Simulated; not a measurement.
# HfO2: interstitial Cu

Aim: put interstitial Cu into a supercell of HfO2, relax it, and see where its spin, its levels and any extra charge sit.

Program: an electronic-structure code. Level of theory: DFT PBE, scalar-relativistic, plane waves, PAW. These are calculated values, not measurements.

### 1 Starting point

It takes space group P2_1/c (No. 14, monoclinic). The conventional cell has a = 5.118 Å, b = 5.186 Å, c = 5.284 Å, α = 90.00°, β = 99.35°, γ = 90.00°. Around Hf (site symmetry 1) lie 7 O at 2.03 to 2.25 Å. O (site symmetry 1) is surrounded by 4 Hf at 2.14 to 2.25 Å. O (site symmetry 1) is surrounded by 3 Hf at 2.03 to 2.12 Å.

Structure file:

```
CELL_PARAMETERS angstrom
4.25934 -5.18570 5.21387
-4.25934 -5.18570 -5.21387
5.97666 5.18570 -5.21387
ATOMIC_POSITIONS crystal
Hf 0.11790 0.87615 0.03375
Hf 0.11790 0.37615 0.53375
Hf 0.61790 0.37615 0.03375
Hf 0.61790 0.87615 0.53375
Hf 0.59240 0.58415 0.71625
Hf 0.59240 0.08415 0.21625
Hf 0.09240 0.08415 0.71625
Hf 0.09240 0.58415 0.21625
Hf 0.38210 0.12385 0.46625
Hf 0.38210 0.62385 0.96625
Hf 0.88210 0.62385 0.46625
Hf 0.88210 0.12385 0.96625
Hf 0.90760 0.41585 0.78375
Hf 0.90760 0.91585 0.28375
Hf 0.40760 0.91585 0.78375
Hf 0.40760 0.41585 0.28375
O 0.34530 0.88090 0.98430
O 0.34530 0.38090 0.48430
O 0.84530 0.38090 0.98430
O 0.84530 0.88090 0.48430
O 0.14660 0.86100 0.26570
O 0.14660 0.36100 0.76570
O 0.64660 0.36100 0.26570
O 0.64660 0.86100 0.76570
O 0.15470 0.11910 0.51570
O 0.15470 0.61910 0.01570
O 0.65470 0.61910 0.51570
O 0.65470 0.11910 0.01570
O 0.35340 0.13900 0.23430
O 0.35340 0.63900 0.73430
O 0.85340 0.63900 0.23430
O 0.85340 0.13900 0.73430
O 0.87130 0.66085 0.86375
O 0.87130 0.16085 0.36375
O 0.37130 0.16085 0.86375
O 0.37130 0.66085 0.36375
O 0.54710 0.50755 0.88625
O 0.54710 0.00755 0.38625
O 0.04710 0.00755 0.88625
O 0.04710 0.50755 0.38625
O 0.62870 0.33915 0.63625
O 0.62870 0.83915 0.13625
O 0.12870 0.83915 0.63625
O 0.12870 0.33915 0.13625
O 0.95290 0.49245 0.61375
O 0.95290 0.99245 0.11375
O 0.45290 0.99245 0.61375
O 0.45290 0.49245 0.11375
```

The runs take a perfect supercell of 48 atoms; the defect goes to fractional position (0.083, 0.250, 0.917).

### 2 The perfect supercell

Contents of input.yaml:

```yaml
crystal:
  lattice:
    - [4.259337, -5.1857, 5.213867]
    - [-4.259337, -5.1857, -5.213867]
    - [5.976663, 5.1857, -5.213867]
  atoms:
    - { symbol: Hf, position: [0.1179, 0.87615, 0.03375] }
    - { symbol: Hf, position: [0.1179, 0.37615, 0.53375] }
    - { symbol: Hf, position: [0.6179, 0.37615, 0.03375] }
    - { symbol: Hf, position: [0.6179, 0.87615, 0.53375] }
    - { symbol: Hf, position: [0.5924, 0.58415, 0.71625] }
    - { symbol: Hf, position: [0.5924, 0.08415, 0.21625] }
    - { symbol: Hf, position: [0.0924, 0.08415, 0.71625] }
    - { symbol: Hf, position: [0.0924, 0.58415, 0.21625] }
    - { symbol: Hf, position: [0.3821, 0.12385, 0.46625] }
    - { symbol: Hf, position: [0.3821, 0.62385, 0.96625] }
    - { symbol: Hf, position: [0.8821, 0.62385, 0.46625] }
    - { symbol: Hf, position: [0.8821, 0.12385, 0.96625] }
    - { symbol: Hf, position: [0.9076, 0.41585, 0.78375] }
    - { symbol: Hf, position: [0.9076, 0.91585, 0.28375] }
    - { symbol: Hf, position: [0.4076, 0.91585, 0.78375] }
    - { symbol: Hf, position: [0.4076, 0.41585, 0.28375] }
    - { symbol: O, position: [0.3453, 0.8809, 0.9843] }
    - { symbol: O, position: [0.3453, 0.3809, 0.4843] }
    - { symbol: O, position: [0.8453, 0.3809, 0.9843] }
    - { symbol: O, position: [0.8453, 0.8809, 0.4843] }
    - { symbol: O, position: [0.1466, 0.861, 0.2657] }
    - { symbol: O, position: [0.1466, 0.361, 0.7657] }
    - { symbol: O, position: [0.6466, 0.361, 0.2657] }
    - { symbol: O, position: [0.6466, 0.861, 0.7657] }
    - { symbol: O, position: [0.1547, 0.1191, 0.5157] }
    - { symbol: O, position: [0.1547, 0.6191, 0.0157] }
    - { symbol: O, position: [0.6547, 0.6191, 0.5157] }
    - { symbol: O, position: [0.6547, 0.1191, 0.0157] }
    - { symbol: O, position: [0.3534, 0.139, 0.2343] }
    - { symbol: O, position: [0.3534, 0.639, 0.7343] }
    - { symbol: O, position: [0.8534, 0.639, 0.2343] }
    - { symbol: O, position: [0.8534, 0.139, 0.7343] }
    - { symbol: O, position: [0.8713, 0.66085, 0.86375] }
    - { symbol: O, position: [0.8713, 0.16085, 0.36375] }
    - { symbol: O, position: [0.3713, 0.16085, 0.86375] }
    - { symbol: O, position: [0.3713, 0.66085, 0.36375] }
    - { symbol: O, position: [0.5471, 0.50755, 0.88625] }
    - { symbol: O, position: [0.5471, 0.00755, 0.38625] }
    - { symbol: O, position: [0.0471, 0.00755, 0.88625] }
    - { symbol: O, position: [0.0471, 0.50755, 0.38625] }
    - { symbol: O, position: [0.6287, 0.33915, 0.63625] }
    - { symbol: O, position: [0.6287, 0.83915, 0.13625] }
    - { symbol: O, position: [0.1287, 0.83915, 0.63625] }
    - { symbol: O, position: [0.1287, 0.33915, 0.13625] }
    - { symbol: O, position: [0.9529, 0.49245, 0.61375] }
    - { symbol: O, position: [0.9529, 0.99245, 0.11375] }
    - { symbol: O, position: [0.4529, 0.99245, 0.61375] }
    - { symbol: O, position: [0.4529, 0.49245, 0.11375] }
basis:
  ecutwfc: 420
  fft_grid_basis: typed
kpoints:
  mp_grid: { grid: [2, 2, 2] }
hamiltonian:
  xc: pbe
  pseudopotentials: { kind: paw }
scf:
  occupations: { method: gaussian, width: 0.05 }
output:
  forces: true
  stress: false
  eigenvalues: true
  bader: false
  write_density: true
  volumetric_format: npy
```

Started as:

```console
> dft run input.yaml --threads 4 --pin off --max-ram 10240MiB --backend cpu --events-out ev --progress --plain --runs-dir out
```

What it wrote, shortened:

```text
Warning: RAYON_NUM_THREADS=4 ignored (pool sized by the plan → 4); use --threads N
[...]
Pseudopotentials: kind: paw
Pseudopotential: Hf, paw, valence charge 26, recommended cutoff 420 eV (normal), Hf.paw
Pseudopotential: O, paw, valence charge 6, recommended cutoff 420 eV (normal), O.paw
Functional definition: PBE
[...]
Crystal: 48 atoms, lattice volume = 553.513 Å³
Basis set: ecut = 420 eV, 10821 PW (Γ), exchange–correlation on 120×120×128 points (8 copies of the dense FFT grid, shifted against one another)
Bands: 365, of which v1, the nominal top of the filled ones, is band 304 counted from 1 (303 counted from 0)
Symmetry: 16 space group operations
Space group: P21/c (ITA 14), of the structure as read, at distance tolerance 8.2e-5 Å
[...]
SCF iter   9: F=-269786.525587 eV  HF=-269786.525587 eV  |F-HF|=6.00e-9  |Δ(HF+E_count)|=   1.91e-8  Δρ=9.22e-7  dr2=6.68e-9  ethr=1.64e-11  ⟨swp⟩=5.0  Hψ=7388  notcnv=0
[...]
SCF converged after 9 iterations
Free energy (F): -269786.525587 eV
[...]
E sigma→0 (E₀):  -269786.525587 eV
Fermi energy:    16.198265 eV
[...]
--- Forces (eV/Å), atoms counted from 1 ---
  atom   1  Hf     0.20656452    -0.00516081     0.09170647
  atom   2  Hf     0.20656452    -0.00516081     0.09170647
  atom   3  Hf     0.20656452    -0.00516081     0.09170647
  atom   4  Hf     0.20656452    -0.00516081     0.09170647
  atom   5  Hf    -0.20656452    -0.00516081    -0.09170647
  atom   6  Hf    -0.20656452    -0.00516081    -0.09170647
  atom   7  Hf    -0.20656452    -0.00516081    -0.09170647
  atom   8  Hf    -0.20656452    -0.00516081    -0.09170647
[...]
--- Band table (eV; the first three rows and the last of 6) ---
[...]
```

Run time: 43 s. Hardware: 4 threads of Arm Neoverse V1, shared host; peak memory 3.8 GiB.

### 3 Relaxing the defect cell


Contents of input.yaml:

```yaml
crystal:
  lattice:
    - [4.259337, -5.1857, 5.213867]
    - [-4.259337, -5.1857, -5.213867]
    - [5.976663, 5.1857, -5.213867]
  atoms:
    - { symbol: Hf, position: [0.1179, 0.87615, 0.03375] }
    - { symbol: Hf, position: [0.1179, 0.37615, 0.53375] }
    - { symbol: Hf, position: [0.6179, 0.37615, 0.03375] }
    - { symbol: Hf, position: [0.6179, 0.87615, 0.53375] }
    - { symbol: Hf, position: [0.5924, 0.58415, 0.71625] }
    - { symbol: Hf, position: [0.5924, 0.08415, 0.21625] }
    - { symbol: Hf, position: [0.1003340928, 0.0913127145, 0.7173926832] }
    - { symbol: Hf, position: [0.0924, 0.58415, 0.21625] }
    - { symbol: Hf, position: [0.3821, 0.12385, 0.46625] }
    - { symbol: Hf, position: [0.3821, 0.62385, 0.96625] }
    - { symbol: Hf, position: [0.8821, 0.62385, 0.46625] }
    - { symbol: Hf, position: [0.882416234, 0.1243544096, 0.9688311695] }
    - { symbol: Hf, position: [0.9061964955, 0.4182582824, 0.7794099598] }
    - { symbol: Hf, position: [0.9076, 0.91585, 0.28375] }
    - { symbol: Hf, position: [0.4076, 0.91585, 0.78375] }
    - { symbol: Hf, position: [0.4075237088, 0.4143903123, 0.2844029512] }
    - { symbol: O, position: [0.3453, 0.8809, 0.9843] }
    - { symbol: O, position: [0.3453, 0.3809, 0.4843] }
    - { symbol: O, position: [0.8440129153, 0.3834118609, 0.9860985142] }
    - { symbol: O, position: [0.8453, 0.8809, 0.4843] }
    - { symbol: O, position: [0.1466, 0.861, 0.2657] }
    - { symbol: O, position: [0.1452359607, 0.3537683857, 0.7612875168] }
    - { symbol: O, position: [0.6466, 0.361, 0.2657] }
    - { symbol: O, position: [0.6466, 0.861, 0.7657] }
    - { symbol: O, position: [0.1547, 0.1191, 0.5157] }
    - { symbol: O, position: [0.1601596243, 0.614982567, 0.0159719644] }
    - { symbol: O, position: [0.6547, 0.6191, 0.5157] }
    - { symbol: O, position: [0.6547, 0.1191, 0.0157] }
    - { symbol: O, position: [0.3534, 0.139, 0.2343] }
    - { symbol: O, position: [0.3534, 0.639, 0.7343] }
    - { symbol: O, position: [0.8534, 0.639, 0.2343] }
    - { symbol: O, position: [0.853549427, 0.142746395, 0.7360836817], spin: 0.5 }
    - { symbol: O, position: [0.8713, 0.66085, 0.86375] }
    - { symbol: O, position: [0.8713, 0.16085, 0.36375] }
    - { symbol: O, position: [0.3742254012, 0.1628467011, 0.8644448269] }
    - { symbol: O, position: [0.3713, 0.66085, 0.36375] }
    - { symbol: O, position: [0.5471, 0.50755, 0.88625] }
    - { symbol: O, position: [0.5471, 0.00755, 0.38625] }
    - { symbol: O, position: [0.0483289005, 0.0142201127, 0.8878006116], spin: 0.5 }
    - { symbol: O, position: [0.0471, 0.50755, 0.38625] }
    - { symbol: O, position: [0.6287, 0.33915, 0.63625] }
    - { symbol: O, position: [0.6287, 0.83915, 0.13625] }
    - { symbol: O, position: [0.1287, 0.83915, 0.63625] }
    - { symbol: O, position: [0.1275143985, 0.3432193319, 0.1405247578], spin: 0.5 }
    - { symbol: O, position: [0.9529, 0.49245, 0.61375] }
    - { symbol: O, position: [0.9529, 0.99245, 0.11375] }
    - { symbol: O, position: [0.4529, 0.99245, 0.61375] }
    - { symbol: O, position: [0.4490644562, 0.4883247467, 0.1128194638] }
    - { symbol: Cu, position: [0.0741553138, 0.2484742892, 0.9161767338], spin: 0.5 }
magnetization:
  spin_polarized: true
basis:
  ecutwfc: 420
  fft_grid_basis: typed
kpoints:
  mp_grid: { grid: [2, 2, 2] }
hamiltonian:
  xc: pbe
  pseudopotentials: { kind: paw }
scf:
  occupations: { method: gaussian, width: 0.05 }
output:
  forces: true
  stress: false
  eigenvalues: false
  bader: false
  write_density: false
  volumetric_format: npy
  populations: true
relax:
  adjacent_minimum: "off"
  max_steps: 30
  f_tol: 0.05
```

Started as:

```console
> dft run input.yaml --threads 4 --pin off --max-ram 10240MiB --backend cpu --events-out ev --progress --plain --runs-dir out
```

What it wrote:

```text
settings of this run that can trade accuracy for cost: output.eigenvalues: false. Do not mix this run's numbers with those of runs without the same settings; the input reference describes each key
Warning: RAYON_NUM_THREADS=4 ignored (pool sized by the plan → 4); use --threads N
Engine: dft, aarch64-unknown-linux-gnu
Pseudopotentials: kind: paw
Pseudopotential: Hf, paw, valence charge 26, recommended cutoff 420 eV (normal), Hf.paw
Pseudopotential: O, paw, valence charge 6, recommended cutoff 420 eV (normal), O.paw
Pseudopotential: Cu, paw, valence charge 19, recommended cutoff 420 eV (normal), Cu.paw
Functional definition: PBE
  parameter kappa = 0.804
  parameter beta = 0.06672455060314922
  exchange = pbe_x(kappa = kappa, mu = beta*pi^2/3)
  correlation = pbe_c(beta = beta)
Crystal: 49 atoms, lattice volume = 553.513 Å³
Basis set: ecut = 420 eV, 10821 PW (Γ), exchange–correlation on 120×120×128 points (8 copies of the dense FFT grid, shifted against one another)
Bands: 378, of which v1, the nominal top of the filled ones, is band 314 counted from 1 (313 counted from 0)
Symmetry: 1 space group operations
Space group: P1 (ITA 1), of the structure as read, at distance tolerance 8.2e-5 Å
Magnetic group: BNS 1.1 (UNI 1), of the structure as read, at distance tolerance 8.2e-5 Å
k-points: 8
Non-local potential: Hf, projectors of the file, l = 0: 3, l = 1: 2, l = 2: 2, l = 3: 3
Non-local potential: O, projectors of the file, l = 0: 2, l = 1: 2, l = 2: 1
Non-local potential: Cu, projectors of the file, l = 0: 3, l = 1: 2, l = 2: 3, l = 3: 1
PAW form: soft (Blöchl's): semilocal exchange-correlation on the pseudo side does not see the compensation charge
PAW one-centre angular grid: Hf, 590 points (default); XC on 64 Gauss nodes
PAW one-centre angular grid: O, 110 points (default); XC on 64 Gauss nodes
PAW one-centre angular grid: Cu, 590 points (default); XC on 64 Gauss nodes
Initial density: superposition of atomic densities (chi_scale 0.1, normalization cell, long waves kept (reshape's long-wave potential 0.09 eV rms))
Starting moments: Σ|m| = 2 μB on 4 of 49 sites
Initial wavefunctions: pseudopotential atomic-orbital guess
Functional: x = pbe(κ = 0.804, μ = 0.2195149727645171), c = pbe(β = 0.06672455060314922)
SCF iter   1: F=—  HF=-276408.219021 eV  |F-HF|=—  |Δ(HF+E_count)|=         —  Δρ=5.34e-2 (↑5.34e-2 ↓4.93e-2)  dr2=5.20e1  dr2_m=4.43e-1  M=0.355 μB ∫|m|=0.549 μB  β_m=0.30  ethr=3.10e-3  ⟨swp⟩=4.4  Hψ=21845  notcnv=0  defer=448
Mixer restart at iter 1: flushing history
preconditioner: auto → Kerker (q_TF=auto, 2.786 Å⁻¹)  [metal: Δε(μ)=0.010 eV  Ē_g=18.811 eV  σ=0.050 eV  W_gap=0.11  n_scr=206 (ndim 8)  ℏωp=38.2 eV  f_vac=0.009  D(μ)=9.19/eV (n_scr^D=48)]
spin=Collinear: Kerker preconditioning applied to the charge; magnetization (m = ρ↑ − ρ↓) channel mixes plain (no charge-response kernel on spin).
SCF iter   2: F=—  HF=-276401.539749 eV  |F-HF|=—  |Δ(HF+E_count)|=    6.68e0  Δρ=3.13e-2 (↑3.13e-2 ↓2.96e-2)  dr2=2.03e1  dr2_m=2.61e-1  M=0.478 μB ∫|m|=0.578 μB  β_m=0.42  ethr=3.10e-3  ⟨swp⟩=2.6  Hψ=12140  notcnv=0  defer=894
SCF iter   3: F=—  HF=-276401.062646 eV  |F-HF|=—  |Δ(HF+E_count)|=   4.77e-1  Δρ=2.37e-2 (↑2.28e-2 ↓2.37e-2)  dr2=1.12e1  dr2_m=8.26e-2  M=0.383 μB ∫|m|=0.437 μB  β_m=0.43  ethr=3.10e-3  ⟨swp⟩=2.9  Hψ=12157  notcnv=0  defer=902
SCF iter   4: F=—  HF=-276401.007999 eV  |F-HF|=—  |Δ(HF+E_count)|=   5.46e-2  Δρ=9.94e-3 (↑9.59e-3 ↓9.94e-3)  dr2=3.06e0  dr2_m=7.86e-3  M=0.572 μB ∫|m|=0.594 μB  β_m=0.49  ethr=1.79e-3  ⟨swp⟩=2.6  Hψ=12140  notcnv=0  defer=887
SCF iter   5: F=—  HF=-276400.946379 eV  |F-HF|=—  |Δ(HF+E_count)|=   6.16e-2  Δρ=5.60e-3 (↑5.60e-3 ↓5.27e-3)  dr2=1.03e0  dr2_m=1.90e-3  M=0.636 μB ∫|m|=0.653 μB  β_m=0.64  ethr=4.88e-4  ⟨swp⟩=2.1  Hψ=12044  notcnv=0  defer=901
SCF iter   6: F=—  HF=-276400.962861 eV  |F-HF|=—  |Δ(HF+E_count)|=   1.65e-2  Δρ=2.68e-3 (↑2.65e-3 ↓2.68e-3)  dr2=3.34e-1  dr2_m=2.75e-4  M=0.697 μB ∫|m|=0.717 μB  β_m=0.72  ethr=1.64e-4  ⟨swp⟩=2.0  Hψ=9595  notcnv=0  defer=901
[... 122 lines left out ...]
    - { symbol: O, position: [0.8364003038219963, 0.8728838625535629, 0.47345764206270335] }
    - { symbol: O, position: [0.14463318948363077, 0.8583668267862679, 0.2648688392235254] }
    - { symbol: O, position: [0.14582019878793218, 0.36267755332433105, 0.755635707356146] }
    - { symbol: O, position: [0.6465855690974374, 0.3615212771716645, 0.2679133774486525] }
    - { symbol: O, position: [0.6436334648040137, 0.8598697588915317, 0.7648927995838704] }
    - { symbol: O, position: [0.15114357958872937, 0.11605214713930359, 0.5105196245707349] }
    - { symbol: O, position: [0.15957304447166468, 0.6184616520955428, 0.01757050541775393] }
    - { symbol: O, position: [0.6586552484451903, 0.6208489721355228, 0.5234912844308004] }
    - { symbol: O, position: [0.6537350859850471, 0.12023771201342004, 0.014198976272434771] }
    - { symbol: O, position: [0.3495744334500546, 0.1383369698643855, 0.2322342639093507] }
    - { symbol: O, position: [0.3528958566606716, 0.6413412799920463, 0.7329692364185412] }
    - { symbol: O, position: [0.8491770001850987, 0.6362312648554607, 0.22943960071676928] }
    - { symbol: O, position: [0.8317432899365376, 0.12723123057787467, 0.7112109036460972] }
    - { symbol: O, position: [0.8658937187724199, 0.6533648297943887, 0.8700872308177499] }
    - { symbol: O, position: [0.8644210331692758, 0.1600850233764255, 0.36208016743204496] }
    - { symbol: O, position: [0.3644592098356741, 0.1628395718092655, 0.8631622761496559] }
    - { symbol: O, position: [0.36263492278376314, 0.6568167398647674, 0.36460535972157954] }
    - { symbol: O, position: [0.5436620753929031, 0.501249313813475, 0.8863041006397347] }
    - { symbol: O, position: [0.5369241247252172, -0.006080837962797889, 0.37567451471278707] }
    - { symbol: O, position: [0.027401033969447597, -0.021801254481003896, 0.8673553282494855] }
    - { symbol: O, position: [0.044216099206548745, 0.5076581714677457, 0.38778666394901656] }
    - { symbol: O, position: [0.6306244071988947, 0.33636782444136637, 0.6320904724767081] }
    - { symbol: O, position: [0.6325336379125367, 0.8415101912306447, 0.12958357128555084] }
    - { symbol: O, position: [0.13182433449538183, 0.838621393233635, 0.6314157522272593] }
    - { symbol: O, position: [0.12742137017771565, 0.33114883653577964, 0.16546300650079407] }
    - { symbol: O, position: [0.9524156147292736, 0.4987194231018023, 0.6152979462439476] }
    - { symbol: O, position: [0.9485664564415257, 0.9907498595678338, 0.10797106829269001] }
    - { symbol: O, position: [0.4498569870199292, 0.9950642364338662, 0.6114055044598636] }
    - { symbol: O, position: [0.46208370951065925, 0.5087288859862709, 0.12550273918387725] }
    - { symbol: Cu, position: [0.19823601427722712, 0.3438496202493108, 0.9930800592535601] }
--- Löwdin populations: 49 sites ---
  site symbol       q [e]    m [muB]
     0     Hf     24.5887    -0.0199
     1     Hf     24.5833    -0.0341
     2     Hf     24.5804    -0.0052
     3     Hf     24.5993    -0.0228
     4     Hf     24.5803    -0.0040
     5     Hf     24.5836    -0.0022
     6     Hf     24.7688    -0.2151
     7     Hf     24.5957    -0.0047
     8     Hf     24.5864    -0.0042
     9     Hf     24.6450    -0.0043
    10     Hf     24.5950    -0.0053
    11     Hf     24.7080    -0.1431
    12     Hf     24.6658    -0.0760
    13     Hf     24.5844    -0.0044
    14     Hf     24.5869    -0.0059
    15     Hf     24.6800    -0.0134
    16      O      6.6773    -0.0006
    17      O      6.6637    -0.0018
    18      O      6.6756    -0.0046
    19      O      6.6789    -0.0040
    20      O      6.6804    -0.0021
    21      O      6.6861    -0.0556
    22      O      6.6815    -0.0010
    23      O      6.6779    -0.0010
    24      O      6.6793    -0.0029
    25      O      6.7096    -0.0056
    26      O      6.6656    -0.0011
    27      O      6.6828    -0.0031
    28      O      6.6829    -0.0003
    29      O      6.6767    -0.0009
    30      O      6.6783    -0.0004
    31      O      6.6641    -0.0289
    32      O      6.6364    -0.0017
    33      O      6.6413    -0.0015
    34      O      6.6578    -0.0073
    35      O      6.6467    -0.0010
    36      O      6.6389    -0.0000
    37      O      6.6421    -0.0013
    38      O      6.6357    -0.0229
    39      O      6.6240    -0.0032
    40      O      6.6448    -0.0016
    41      O      6.6260    -0.0002
    42      O      6.6326    -0.0031
    43      O      6.6751    -0.0711
    44      O      6.6466    -0.0009
    45      O      6.6351    -0.0019
    46      O      6.6334    -0.0003
    47      O      6.7167    -0.0022
    48     Cu     18.2579    -0.1554
  spilling = 0.002578 (of n_electrons = 627.000000)
settings of this run that can trade accuracy for cost: output.eigenvalues: false. Do not mix this run's numbers with those of runs without the same settings; the input reference describes each key
```

Run time: 26 min. Hardware: 4 threads of Arm Neoverse V1, shared host; peak memory 5.2 GiB.

```
step  energy from step 1 (eV)  largest force component (eV/Å)
   1                    0.000                          10.879
   2                   -3.613                           4.098
   3                   -4.471                           2.250
   4                   -5.086                           1.368
   5                   -5.570                           0.845
   6                   -5.969                           0.414
   7                   -6.046                           0.520
   8                   -6.109                           0.276
   9                   -6.103                           0.259
  10                   -6.112                           0.202
  11                   -6.123                           0.035
  12                   -6.123                           0.035
```

[end of part 1 of 3]
